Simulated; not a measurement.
**YNi2B2C (I4/mmm): the equilibrium volume**

Aim: the volume at which the pressure of YNi2B2C (I4/mmm) vanishes.

Program: an electronic-structure code. Level of theory: DFT r²SCAN, scalar-relativistic, plane waves, PAW (the target; the first runs use scalar-relativistic PBE). These are calculated values, not measurements.

4 further runs of the same task are left out: 2 that didn't finish, 2 set aside as unsound or not needed. Runs told in other sessions of the task aren't counted.

## 1. The structure to begin with

It takes space group I4/mmm (No. 139, tetragonal). The conventional cell has a = 3.549 Å, b = 3.549 Å, c = 10.373 Å, α = 90.00°, β = 90.00°, γ = 90.00°. B (site symmetry 4mm) is surrounded by 1 C at 1.49 Å and 4 Ni at 2.09 Å. C (site symmetry 4/mmm) has 2 B at 1.49 Å in its first shell of neighbours. Ni (site symmetry -4m2) has 4 B at 2.09 Å in its first shell of neighbours. Y (site symmetry 4/mmm) has 4 C at 2.51 Å in its first shell of neighbours.

Coordinates:

```cif
data_structure
_symmetry_space_group_name_H-M 'P 1'
_symmetry_Int_Tables_number 1
_cell_length_a 5.7614
_cell_length_b 5.7614
_cell_length_c 5.7614
_cell_angle_alpha 144.125
_cell_angle_beta 144.125
_cell_angle_gamma 51.640
_cell_volume 65.32
loop_
_atom_site_label
_atom_site_type_symbol
_atom_site_fract_x
_atom_site_fract_y
_atom_site_fract_z
_atom_site_occupancy
B1 B 0.14390 0.14390 0.00000 1
B2 B 0.85610 0.85610 0.00000 1
C1 C 0.00000 0.00000 0.00000 1
Ni1 Ni 0.75000 0.25000 0.50000 1
Ni2 Ni 0.25000 0.75000 0.50000 1
Y1 Y 0.50000 0.50000 0.00000 1
```

Starting moments: Ni 0.80 μB.

## 2. Relaxing cell and atoms (PBE, 8×8×8 mesh)

File input.yaml:

```yaml
crystal:
  lattice:
    - [-1.774395, 1.774395, 5.186256]
    - [1.774395, -1.774395, 5.186256]
    - [1.774395, 1.774395, -5.186256]
  atoms:
    - { symbol: B, position: [0.143902, 0.143902, 0.0] }
    - { symbol: B, position: [0.856098, 0.856098, 0.0] }
    - { symbol: C, position: [0.0, 0.0, 0.0] }
    - { symbol: Ni, position: [0.75, 0.25, 0.5], spin: 0.8 }
    - { symbol: Ni, position: [0.25, 0.75, 0.5], spin: 0.8 }
    - { symbol: "Y", position: [0.5, 0.5, 0.0] }
basis:
  ecutwfc: 420
  ecutrho_ratio: 4
kpoints:
  mp_grid: { grid: [8, 8, 8] }
hamiltonian:
  xc: pbe
scf:
  occupations: { method: gaussian, width: 0.05 }
output:
  forces: true
  stress: true
  eigenvalues: true
  populations: true
magnetization:
  spin_polarized: true
relax:
  f_tol: 0.03
  max_steps: 60
  cell: { stress_tol: 0.3 }
```

The run is started by

```
dft run input.yaml --threads 4 --pin off --max-ram 7168MiB --backend cpu --events-out ev --progress --plain --runs-dir out
```

Output, shortened:

```text
Warning: RAYON_NUM_THREADS=4 ignored (pool sized by the plan → 4); use --threads N
[...]
Pseudopotentials: kind: paw
Pseudopotential: B, paw, valence charge 3, recommended cutoff 420 eV (normal), B.paw
Pseudopotential: C, paw, valence charge 4, recommended cutoff 420 eV (normal), C.paw
Pseudopotential: Ni, paw, valence charge 18, recommended cutoff 420 eV (normal), Ni.paw
Pseudopotential: Y, paw, valence charge 11, recommended cutoff 420 eV (normal), Y.paw
Functional definition: PBE
[...]
Crystal: 6 atoms, lattice volume = 65.315 Å³
Basis set: ecut = 420 eV, 1289 PW (Γ), FFT grids on a1+a3, a2+a3, a3, exchange–correlation on 48×48×80 points (8 copies of the dense FFT grid, shifted against one another)
Bands: 36, of which v1, the nominal top of the filled ones, is band 29 counted from 1 (28 counted from 0)
Symmetry: 16 space group operations
[...]
WARN: the starting moments were not kept: the SCF closed with an absolute magnetisation of 6.5e-7 μB, where they sum to 1.6 μB in size (2 sites). That is at most 0.1 of that sum. Measured as dr2_m measures the in/out step, that magnetisation stands 2.1e-13 eV from none, at or under the [...]
    - [-1.7708225527863184, 1.7708225527863184, 5.2077072419196755]
    - [1.7708225527863184, -1.7708225527863184, 5.2077072419196755]
    - [1.7708225527863184, 1.7708225527863184, -5.2077072419196755]
  atoms:
    - { symbol: B, position: [0.14368221145477897, 0.14368221145477897, -1.4921740909164435e-36] }
    - { symbol: B, position: [0.8563177885452213, 0.8563177885452213, 2.2770273372046696e-36] }
    - { symbol: C, position: [-3.484216014036282e-21, -3.4842160140362884e-21, -9.928309088068528e-36] }
    - { symbol: Ni, position: [0.75, 0.25000000000000006, 0.5] }
    - { symbol: Ni, position: [0.25000000000000006, 0.75, 0.5] }
    - { symbol: Y, position: [0.5, 0.5, -8.723245066256882e-36] }
--- Löwdin populations: 6 sites ---
  site symbol       q [e]    m [muB]
     0      B      3.6360     0.0000
     1      B      3.6360     0.0000
     2      C      4.4512    -0.0000
     3     Ni     17.3367     0.0000
     4     Ni     17.3367     0.0000
     5      Y     10.2952     0.0000
  spilling = 0.005409 (of n_electrons = 57.000000)
```

It took 25 s on 4 threads of Arm Neoverse V1, shared host; peak memory 0.55 GiB.

Step by step:

| step | energy from step 1 (meV/atom) | largest force component (eV/Å) | pressure (GPa) | volume (Å³/atom) |
| --- | --- | --- | --- | --- |
| 1 | 0.0 | 0.080 | 0.13 | 10.886 |
| 2 | -0.1 | 0.026 | 0.08 | 10.886 |
| 3 | -0.2 | 0.017 | 0.04 | 10.887 |
| 4 | -0.2 | 0.017 | 0.04 | 10.887 |

Step 1 is the start. Step 4 repeats the geometry before it on a plane-wave basis chosen anew for the final cell, which leaves the energy as it was.

Read off: volume 10.887 Å³/atom, pressure 0.04 GPa, no gap, no moment left.

[end of part 1 of 3]
